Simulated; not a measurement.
# Te2Mo: a relaxation, part 3 of 3

The task, for Te2Mo: find the bulk's equilibrium cell, then relax bulk Ti.

DFT PBE, scalar-relativistic, plane waves, PAW. The steps go on from the part before.

## (6) A first look at the start (Ti)

Contents of input.yaml:

```yaml
crystal:
  lattice:
    - [2.93573192, 0.0, 0.0]
    - [-1.46786596, 2.54241842, 0.0]
    - [0.0, 0.0, 4.64085615]
  atoms:
    - { symbol: Ti, position: [0.33333333, 0.66666667, 0.25] }
    - { symbol: Ti, position: [0.66666667, 0.33333333, 0.75] }
basis:
  ecutwfc: 420
kpoints:
  mp_grid: { grid: [6, 6, 4] }
hamiltonian:
  xc: pbe
scf:
  occupations: { method: gaussian, width: 0.1 }
output:
  forces: true
  stress: true
  eigenvalues: true
```

Started as:

```
dft run input.yaml --threads 8 --pin off --max-ram 28672MiB --backend cpu --events-out ev --progress --plain --runs-dir out
```

Log, cut to the lines that bear on the results:

```text
Warning: RAYON_NUM_THREADS=8 ignored (pool sized by the plan → 8); use --threads N
[...]
Pseudopotentials: kind: paw
Pseudopotential: Ti, paw, valence charge 12, recommended cutoff 420 eV (normal), Ti.paw
Functional definition: PBE
[...]
Crystal: 2 atoms, lattice volume = 34.639 Å³
Basis set: ecut = 420 eV, 687 PW (Γ), exchange–correlation on 40×40×64 points (8 copies of the dense FFT grid, shifted against one another)
[...]
  atom   2  Ti    -0.00000000    -0.00000000     0.00000000
[...]
--- Stress (GPa, compression-positive) ---
        0.132145       0.000000       0.000000
        0.000000       0.132145       0.000000
        0.000000       0.000000       1.178214
  P = ⅓ Tr σ = 0.4808 GPa (4.808 kbar)
--- Band table (eV; the first three rows and the last of 21) ---
  k-point 0: bands = ["-43.3735", "-43.2326", "-19.9845", "-19.3351", "-19.3351", "-19.2628", "-19.2319", "-19.2319", "7.2351", "10.7402", "14.2087", "14.2087", "14.2135", "14.3388", "14.7146", "14.7146"]
[...]
```

Wall time 0.38 s (8 threads of Intel Xeon Platinum 8175M at 2.50GHz (Skylake/Cascade Lake), shared host); peak memory 0.38 GiB.

From the probe: pressure 0.5 GPa, largest force 0.00 eV/Å, gap on this mesh none (metal). By this gap the next run takes a mesh of 18×18×10.

## (7) Relaxing cell and atoms (Ti)

Edit input.yaml of step 6 so:

```diff
@@ -11,3 +11,3 @@
 kpoints:
-  mp_grid: { grid: [6, 6, 4] }
+  mp_grid: { grid: [18, 18, 10] }
 hamiltonian:
@@ -20 +20,10 @@
   eigenvalues: true
+  write_density: true
+  write_potential: true
+  elf: true
+  volumetric_format: npy
+relax:
+  adjacent_minimum: "off"
+  f_tol: 0.005
+  max_steps: 80
+  cell: { stress_tol: 0.05 }
```

Started as:

```
dft run input.yaml --threads 8 --pin off --max-ram 28672MiB --backend cpu --events-out ev --progress --plain --runs-dir out
```

Log, cut to the lines that bear on the results:

```text
Warning: RAYON_NUM_THREADS=8 ignored (pool sized by the plan → 8); use --threads N
[...]
Pseudopotentials: kind: paw
Pseudopotential: Ti, paw, valence charge 12, recommended cutoff 420 eV (normal), Ti.paw
Functional definition: PBE
[...]
Crystal: 2 atoms, lattice volume = 34.639 Å³
Basis set: ecut = 420 eV, 687 PW (Γ), exchange–correlation on 40×40×64 points (8 copies of the dense FFT grid, shifted against one another)
[...]
--- Relaxed structure (4 steps of the walk, 3 accepted, 1 SCFs on fresh bases) ---
  F+E_penalty+E_count = -4999.33900032 eV   max|allowed force component| = 3.608e-16 eV/Å   (the final SCF, on the basis selected at the relaxed cell)
  cell:  # Å, volume = 34.7807 Å³
    - [2.939051275783069, 0.0, 0.0]
    - [-1.4695256378915345, 2.5452930678532018, 0.0]
    - [0.0, 0.0, 4.649357882917965]
  atoms:
    - { symbol: Ti, position: [0.33333333333333337, 0.6666666666666667, 0.24999999999999994] }
    - { symbol: Ti, position: [0.6666666666666666, 0.33333333333333337, 0.7499999999999999] }
```

It took 5.8 s on 8 threads of Intel Xeon Platinum 8175M at 2.50GHz (Skylake/Cascade Lake), shared host; peak memory 0.54 GiB.

Step by step:

```
step  energy from step 1 (eV/cell)  largest force component (eV/Å)  pressure (GPa)  volume (Å³)
   1                        0.0000                          0.0000            0.46        34.64
   2                        0.0001                          0.0000           -0.51        34.94
   3                       -0.0002                          0.0000            0.04        34.77
   4                       -0.0002                          0.0000            0.00        34.78
   5                       -0.0002                          0.0000            0.00        34.78
```

Step 1 is the start. Step 5 repeats the geometry before it on a plane-wave basis chosen anew for that cell, so its energy need not be comparable with the rows above. Step 2 was tried and not accepted.

|  | before | after | change |
| --- | --- | --- | --- |
| a (Å) | 2.936 | 2.939 | +0.1 % |
| b (Å) | 2.936 | 2.939 | +0.1 % |
| c (Å) | 4.641 | 4.649 | +0.2 % |
| volume (Å³/atom) | 17.32 | 17.39 | +0.4 % |
| shortest distance (Å) | 2.874 | 2.878 | +0.2 % |
| space group (0.01 Å) | P6_3/mmc | P6_3/mmc | same |

Forces and stress were held to the start's 24 operations: a distortion of lower symmetry was not tested.

Density in a lattice plane of the grid's cell (edges 2.94 and 4.65 Å, at 0.333 of the third edge), which holds Ti.

Ten even steps from '0' (0.18 e/Å³) to '9' (10.08 e/Å³):
```
0000000000000000
0000000001121000
0000000024554210
0000000147887520
0000000258999630
0000000147887520
0000000024554210
0000000001121000
0000000000000000
0000000000000000
0000000000000000
0000000000000000
0000000000000000
0000000000000000
0000000000000000
0000000000000000
0000000000000000
0000000000000000
0000000000000000
0000000000000000
```
Columns run along the first of these edges and rows up along the second, over one cell in 16 and 20 even steps from the bottom left corner. Atoms in the plane (fractional): Ti at (0.67, 0.75).

ELF in the same plane.

Ten even steps from '0' (0.03) to '9' (0.72):
```
3566532112332111
1355421246776421
1244312478778752
1133213786325784
1123114774002785
1133213786325784
1244312478778752
1355421246776421
3566532112332111
4455443322222223
3222233455666543
1111112468898742
1111111358998642
1233211258998631
1344321257998631
1233211258998631
1111111358998642
1111112468898742
3222233455666543
4455443322222223
```
Columns run along the first of these edges and rows up along the second, over one cell in 16 and 20 even steps from the bottom left corner. Atoms in the plane (fractional): Ti at (0.67, 0.75).

Both are smooth fields of the valence electrons: close to the nuclei they are not physical.

The highest ELF values outside the cores: 0.77 between the atoms, 2.1 Å from Ti.

## (8) Changing settings: xc lda, occupations.method cold, occupations.width 0.025, ecutwfc left out

Contents of input.yaml:

```yaml
crystal:
  lattice:
    - [2.9390512758, 0.0, 0.0]
    - [-1.4695256379, 2.5452930679, 0.0]
    - [0.0, 0.0, 4.6493578829]
  atoms:
    - { symbol: Ti, position: [0.3333333333, 0.6666666667, 0.25] }
    - { symbol: Ti, position: [0.6666666667, 0.3333333333, 0.75] }
kpoints:
  mp_grid: { grid: [18, 18, 10] }
hamiltonian:
  xc: lda
scf:
  occupations: { method: cold, width: 0.025 }
output:
  forces: true
  eigenvalues: true
  stress: true
```

Started as:

```
dft run input.yaml --threads 8 --pin off --max-ram 28672MiB --backend cpu --events-out ev --progress --plain --runs-dir out
```

Log, cut to the lines that bear on the results:

```text
Warning: RAYON_NUM_THREADS=8 ignored (pool sized by the plan → 8); use --threads N
[...]
Pseudopotentials: kind: paw
Pseudopotential: Ti, paw, valence charge 12, recommended cutoff 420 eV (normal), Ti.paw
Functional definition: SPW92
[...]
Crystal: 2 atoms, lattice volume = 34.781 Å³
Basis set: ecut = 420 eV, 687 PW (Γ)
Bands: 16, of which v1, the nominal top of the filled ones, is band 12 counted from 1 (11 counted from 0)
Symmetry: 24 space group operations
[...]
  atom   2  Ti    -0.00000000     0.00000000     0.00000000
[...]
--- Stress (GPa, compression-positive) ---
       -8.484910       0.000000       0.000000
        0.000000      -8.484910       0.000000
        0.000000       0.000000      -8.608184
  P = ⅓ Tr σ = -8.5260 GPa (-85.260 kbar)
--- Band table (eV; the first three rows and the last of 222) ---
  k-point 0: bands = ["-43.2059", "-43.0613", "-20.1239", "-19.4625", "-19.4625", "-19.3926", "-19.3580", "-19.3580", "6.9287", "10.3720", "13.7886", "13.7886", "13.9189", "13.9193", "14.2888", "14.2888"]
[...]
```

It took 1.1 s on 8 threads of Intel Xeon Platinum 8175M at 2.50GHz (Skylake/Cascade Lake), shared host; peak memory 0.49 GiB.

| run | ending | energy change | pressure (GPa) | gap (eV) | force (eV/Å) | cycles | time |
| --- | --- | --- | --- | --- | --- | --- | --- |
| step 7 | converged | - | 0.0 | 0.00 | 0.00 | - | 5.8 s |
| variant | converged | not comparable | -8.5 | 0.00 | 0.00 | 5 | 1.1 s |

After a change of functional the difference of the totals has no physical meaning; the pressure goes from 0.0 to -8.5 GPa. The smearing changed too.

## (9) Summary of results

The summary covers parts 1 to 3. Changes of volume or cell count from the first structure of part 1.

| quantity | value |
| --- | --- |
| bulk: relaxed cell | a = 3.557 Å, b = 3.557 Å, c = 15.332 Å, α = 90.00°, β = 90.00°, γ = 120.00° |
| bulk: space group (0.01 Å) | P6_3/mmc (No. 194) |
| bulk: volume | 27.99 Å³/atom |
| bulk: formation energy (elements from runs with the same settings, not shown) | -0.27 eV/atom |

**Reading.** Relaxation raised the bulk's volume by 4.1 %. The shape changed too: the edges of the input's cell moved by -0.3, -0.3, +4.7 %. One edge grew alone, across layers that this level holds without a dispersion term. Measured lattice constant a of Te2Mo: 3.52085 Å (quoted in “MBE growth of 2H-MoTe2 and 1T'-MoTe2 on 3D substrates”, 2017, arxiv:1705.00651). This calculation gives 3.557 Å (+1.0 %). Measured lattice constant c of Te2Mo: 13.9664 Å (quoted in “MBE growth of 2H-MoTe2 and 1T'-MoTe2 on 3D substrates”, 2017, arxiv:1705.00651). This calculation gives 15.332 Å (+9.8 %). So large a difference can come from the functional (as between layers that it hardly binds), but also from another choice of axes, another phase or a misread value. That is the cell relaxed with PBE, without thermal expansion or zero-point motion. This level has no dispersion term, which layered crystals need along their stacking axis. These runs have no spin-orbit coupling; with Te it would split and shift bands. Layers here are held mostly by dispersion, which this level lacks, so their spacing and the stiffness across them are unreliable there.
